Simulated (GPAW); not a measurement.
# MoPd (R-3m) in GPAW: equation of state

How stiff is MoPd in PBE, and what volume does it want? The cell is scaled to several volumes.

Program: GPAW 26.7.0. These are calculated values, not measurements. Logs are shortened: lines on timing, memory, paths and dates and some standing lists are left out, and cuts for length are marked. The log counts tension as positive stress, the text compression.

### 1 The crystal as given

The structure is trigonal, space group R-3m (No. 166). The conventional cell has a = 2.775 Å, b = 2.775 Å, c = 13.934 Å, α = 90.00°, β = 90.00°, γ = 120.00°. Pd (site symmetry -3m) is surrounded by 6 Pd at 2.78 Å and 6 Mo at 2.82 Å. Mo (site symmetry -3m) has 6 Mo at 2.78 Å and 6 Pd at 2.82 Å as nearest neighbours.

The cell comes from a database or a generator and needn't be the stable form of this composition.

### 2 Equation of state, PBE

run.py reads:

```python
from ase.eos import EquationOfState
from ase.io import Trajectory, read
from ase.units import GPa
from gpaw import GPAW, PW

atoms = read('MoPd.xyz')

traj = Trajectory('eos.traj', 'w')
volumes, energies = [], []
for x in [0.94, 0.96, 0.98, 1.0, 1.02, 1.04, 1.06]:
    a = atoms.copy()
    a.set_cell(atoms.cell * x**(1 / 3), scale_atoms=True)
    calc = GPAW(mode=PW(600),
                xc='PBE',
                kpts={'size': (11, 11, 11), 'gamma': True},
                occupations={'name': 'fermi-dirac', 'width': 0.05},
                nbands=28,
                convergence={'density': 1e-05, 'energy': 1e-05},
                maxiter=150,
                txt=f'eos-{x:.2f}.txt')
    a.calc = calc
    energies.append(a.get_potential_energy(force_consistent=True))
    volumes.append(a.get_volume())
    p = -a.get_stress()[:3].mean() / GPa
    calc.write(f'eos-{x:.2f}.gpw')
    traj.write(a)
    print(f'{x:.2f} {volumes[-1]:10.4f} A^3 {energies[-1]:14.6f} eV {p:9.3f} GPa', flush=True)

v0, e0, B = EquationOfState(volumes, energies, eos='birchmurnaghan').fit()
print(f'V0 = {v0:.4f} A^3, E0 = {e0:.6f} eV, B0 = {B / GPa:.2f} GPa')
```

MoPd.xyz reads:

```xyz
2
Lattice="1.3876679665 0.8011704740 4.6447711807 -1.3876679665 0.8011704740 4.6447711807 0.0000000000 -1.6023409480 4.6447711807" Properties=species:S:1:pos:R:3 pbc="T T T"
Pd     0.0000000000      0.0000000000      6.9671567710
Mo     0.0000000000      0.0000000000      0.0000000000
```

Potentials or basis: GPAW PAW data sets (gpaw-data 1.2.1), pw.

On the command line:

```sh
OMP_NUM_THREADS=1 python run.py
```

What it wrote:

```text
__  _  _
 | _ |_)|_||  |
 |__||  | ||/\| - 26.7.0

Input parameters:
  mode=PW(ecut=600.0),
  convergence={'density': 1e-05, 'energy': 1e-05},
  kpts=MonkhorstPack(size=(11, 11, 11), gamma=True),
  maxiter=150,
  nbands=28,
  occupations=Occupations(name='fermi-dirac', width=0.05),
  xc=XC(name='PBE')

Diagonalizing LCAO Hamiltonian
Converting LCAO to pw mode

       Pd

       Mo

Atoms  # Å, Bohr magnetons
|   | symbol |        x |         y |        z |    initial magnetic moments |
|---|--------|----------|-----------|----------|-----------------------------|
| 0 |     Pd | 0.000000 | -0.000000 | 6.824930 | ( 0.0000,  0.0000,  0.0000) |
| 1 |     Mo | 0.000000 |  0.000000 | 0.000000 | ( 0.0000,  0.0000,  0.0000) |

Unit cell  # Å
| periodic |         x |         y |        z |  lengths |    angles |
|----------|-----------|-----------|----------|----------|-----------|
|      yes |  1.359340 |  0.784815 | 4.549953 | 4.813088 | 32.810076 |
|      yes | -1.359340 |  0.784815 | 4.549953 | 4.813088 | 32.810076 |
|      yes |  0.000000 | -1.569631 | 4.549953 | 4.813088 | 32.810076 |

Number of symmetries: 12
Symmetry operations  # r_c * U_cc + t_c -> r_c
|    | kind |            matrix            |
|----|------|------------------------------|
|  0 |  E   |  1, 0, 0,  0, 1, 0,  0, 0, 1 |
|  1 |  σ   |  1, 0, 0,  0, 0, 1,  0, 1, 0 |
|  2 |  σ   |  0, 1, 0,  1, 0, 0,  0, 0, 1 |
|  3 |  C3  |  0, 1, 0,  0, 0, 1,  1, 0, 0 |
|  4 |  C3  |  0, 0, 1,  1, 0, 0,  0, 1, 0 |
|  5 |  σ   |  0, 0, 1,  0, 1, 0,  1, 0, 0 |
|  6 |  C2  |  0, 0,-1,  0,-1, 0, -1, 0, 0 |
|  7 |  S6  |  0, 0,-1, -1, 0, 0,  0,-1, 0 |
|  8 |  S6  |  0,-1, 0,  0, 0,-1, -1, 0, 0 |
|  9 |  C2  |  0,-1, 0, -1, 0, 0,  0, 0,-1 |
| 10 |  C2  | -1, 0, 0,  0, 0,-1,  0,-1, 0 |
| 11 |  i   | -1, 0, 0,  0,-1, 0,  0, 0,-1 |

BZ-sampling:
  Number of BZ points: 1331
  Number of IBZ points: 146

  Monkhorst-Pack size: [11, 11, 11]
  Monkhorst-Pack shift: [0, 0, 0]

K-points  # in reciprocal-cell coordinates
|     |                                coordinates |     weight |
|-----|--------------------------------------------|------------|
|   0 | (  0.00000000,   0.00000000,   0.00000000) | 0.00075131 |
|   1 | (  0.09090909,   0.00000000,  -0.09090909) | 0.00450789 |
|   2 | (  0.09090909,   0.00000000,   0.00000000) | 0.00450789 |
|   3 | (  0.09090909,   0.09090909,  -0.09090909) | 0.00450789 |
|   4 | (  0.09090909,   0.09090909,   0.00000000) | 0.00450789 |
|   5 | (  0.09090909,   0.09090909,   0.09090909) | 0.00150263 |
|   6 | (  0.18181818,  -0.09090909,  -0.09090909) | 0.00450789 |
|   7 | (  0.18181818,   0.00000000,  -0.18181818) | 0.00450789 |
|   8 | (  0.18181818,   0.00000000,  -0.09090909) | 0.00901578 |
|   9 | (  0.18181818,   0.00000000,   0.00000000) | 0.00450789 |
| ... |                                            |            |
| 145 | (  0.45454545,   0.45454545,   0.45454545) | 0.00150263 |

Plane wave coefficients: 1009
Cutoff: 600.0 eV

Spin-components: 1 (collinear spins)
Bands:           28
Projectors:      12
Spin-degeneracy: 2
Datatype:        complex128

Parallelization:
  kpt:    1
  domain: 1
  band:   1

Density:
  Valence electrons: 30.0
  Components: 1
  Grid points: [28 28 28]
  Charge: 0.0  # |e|

Potential:
  Grid points: [28 28 28]

species:
  Pd:
    name:    Palladium
    Z:       46.0
    valence: 16
    core:    30
    charge:  0.0  # [|e|]
    compensation charges:
      type: gauss
      rc: 0.38  # [Å]
      lmax: 2
    cutoffs:
      filter: 2.38  # [Å]
      core: 2.28  # [Å]
    projectors
    | kind |    occ | energy [eV] | rcut [Å] |
    |------|--------|-------------|----------|
    |   5s |  0.000 |      -3.315 |    1.228 |
    |   4p |  6.000 |     -51.209 |    1.360 |
    |   5p |  0.000 |      -0.314 |    1.360 |
    |   4d | 10.000 |      -4.047 |    1.228 |
    |    s |        |      23.896 |    1.228 |
    |    d |        |      23.165 |    1.228 |

    Using partial waves for Pd as LCAO basis

  Mo:
    name:    Molybdenum
    Z:       42.0
    valence: 14
    core:    28
    charge:  0.0  # [|e|]
    compensation charges:
      type: gauss
      rc: 0.38  # [Å]
      lmax: 2
    cutoffs:
      filter: 2.16  # [Å]
      core: 1.42  # [Å]
    projectors
    | kind |    occ | energy [eV] | rcut [Å] |
    |------|--------|-------------|----------|
    |   4s |  2.000 |     -64.307 |    1.238 |
    |   5s |  1.000 |      -4.084 |    1.238 |
    |   4p |  6.000 |     -38.491 |    1.296 |
    |   5p |  0.000 |      -1.044 |    1.296 |
    |   4d |  5.000 |      -3.754 |    1.296 |
    |    d |        |      23.458 |    1.296 |

    Using partial waves for Mo as LCAO basis

Reference energy: -247361.563350  # eV

eigensolver:
  PPCG
  Converge bands: occupied
  niter=2

density mixing:
  MSR1-Mixer
  Pratt-step length: 0.05
  Maximum mixing coefficient: 0.75
  Old densities: 10
  SVD Regularization: 0.005
  Good broyden scale: 1.0
  Trust region scale: 1.0
  Backstep threshold: 4.0
  History deletion threshold: 6.0
  Fourier metric: weight=20.0, sigma=0.015

occupation numbers:
  Fermi-Dirac:
    width: 0.0500  # eV

poisson solver:
  ecut: 4800.0  # eV

xc functional:
  name: PBE with 2 nearest neighbor stencil

convergence criteria:
[... 6 lines left out ...]
|iter     | |      energy | eigst |  dens |
|---------|-|-------------|-------|-------|
|iter:   1| |  -19.530144 | +0.37 |       |
|iter:   2| |  -16.730238 | -1.74 | -0.81 |
|iter:   3| |  -15.542340 | -1.90 | -0.99 |
|iter:   4| |  -14.934226 | -1.80 | -1.20 |
|iter:   5| |  -14.886748 | -2.73 | -1.70 |
|iter:   6| |  -14.874859 | -3.42 | -2.06 |
|iter:   7| |  -14.873779 | -4.18 | -2.39 |
|iter:   8| |  -14.873497 | -4.85 | -2.75 |
|iter:   9| |  -14.873502c| -6.51 | -3.77 |
|iter:  10| |  -14.873504c| -7.48c| -4.33 |
|iter:  11| |  -14.873503c| -7.74c| -4.87 |
|iter:  12| |  -14.873503c| -8.78c| -5.65c|

Converged in 12 steps
Energy contributions relative to reference atoms: (reference = -247361.563350)

Energy contributions:
  Kinetic:         -10.428722
  Coulomb:           1.563263
  Zero:             -0.398630
  External:          0.000000
  Xc:               -5.598593
  Entropy:          -0.021640
  Spinorbit:         0.000000
  ----------------------------
  Free energy:     -14.884323
  Extrapolated:    -14.873503

dipole moment: (0.000000, 0.000000, -50.977588)  # |e|*Ang

Fermi level: 12.539
Eigenvalues  # (at kpt = [0.000, 0.000, 0.000])
| band index |      eig [eV] | occ [0-2] |
|------------|---------------|-----------|
|          0 |       -48.577 |     2.000 |
|        ... |               |           |
|          8 |         6.664 |     2.000 |
|          9 |         9.052 |     2.000 |
|         10 |         9.052 |     2.000 |
|         11 |         9.780 |     2.000 |
|         12 |        10.012 |     2.000 |
|         13 |        10.012 |     2.000 |
[... 8 lines left out ...]
|         22 |        32.628 |     0.000 |
|         23 |        32.628 |     0.000 |
|        ... |               |           |
|         27 |        37.728 |     0.000 |

No gap
No difference between direct/indirect transitions

Stress tensor  # eV/Ang^3
|         x |         y |         z |
|-----------|-----------|-----------|
| -0.086649 | -0.000000 | -0.000000 |
| -0.000000 | -0.086649 |  0.000000 |
| -0.000000 |  0.000000 | -0.081884 |

# Writing to eos-0.94.gpw (mode='')
```

eos-0.96.txt:

```text
SCF iterations
|iter     | |      energy | eigst |  dens |
|---------|-|-------------|-------|-------|
|iter:   1| |  -19.528183 | +0.36 |       |
|iter:   2| |  -16.747346 | -1.74 | -0.81 |
|iter:   3| |  -15.599563 | -1.91 | -0.99 |
|iter:   4| |  -14.979469 | -1.79 | -1.20 |
|iter:   5| |  -14.928804 | -2.68 | -1.67 |
[... 45 lines left out ...]
|         22 |        32.101 |     0.000 |
|         23 |        32.101 |     0.000 |
|        ... |               |           |
|         27 |        37.172 |     0.000 |

No gap
No difference between direct/indirect transitions

Stress tensor  # eV/Ang^3
|         x |         y |         z |
|-----------|-----------|-----------|
| -0.050758 | -0.000000 | -0.000000 |
| -0.000000 | -0.050758 |  0.000000 |
| -0.000000 |  0.000000 | -0.047060 |

# Writing to eos-0.96.gpw (mode='')
```

It took 21 min on 1 thread of Intel Xeon Platinum 8488C (Sapphire Rapids), shared host; peak memory 0.39 GiB.

What came out:

```yaml
Equilibrium_volume: 15.38 Å³/atom
Bulk_modulus_at_fixed_shape_and_positions: 220 GPa
Pressure_derivative_of_the_bulk_modulus: 4.8
```

Energy against volume, from the lowest point:
```
volume (Å³/atom)  energy (meV/atom)
          14.562              32.50
          14.872              11.65
          15.182               1.20
          15.492               0.00
          15.801               7.02
          16.111              21.35
          16.421              42.18
```

Caveat: the cell was scaled at fixed shape and fractional positions, which overstates the stiffness of a crystal with free parameters, most of all of layers and chains; the program warned that so skewed a cell can give wrong results.
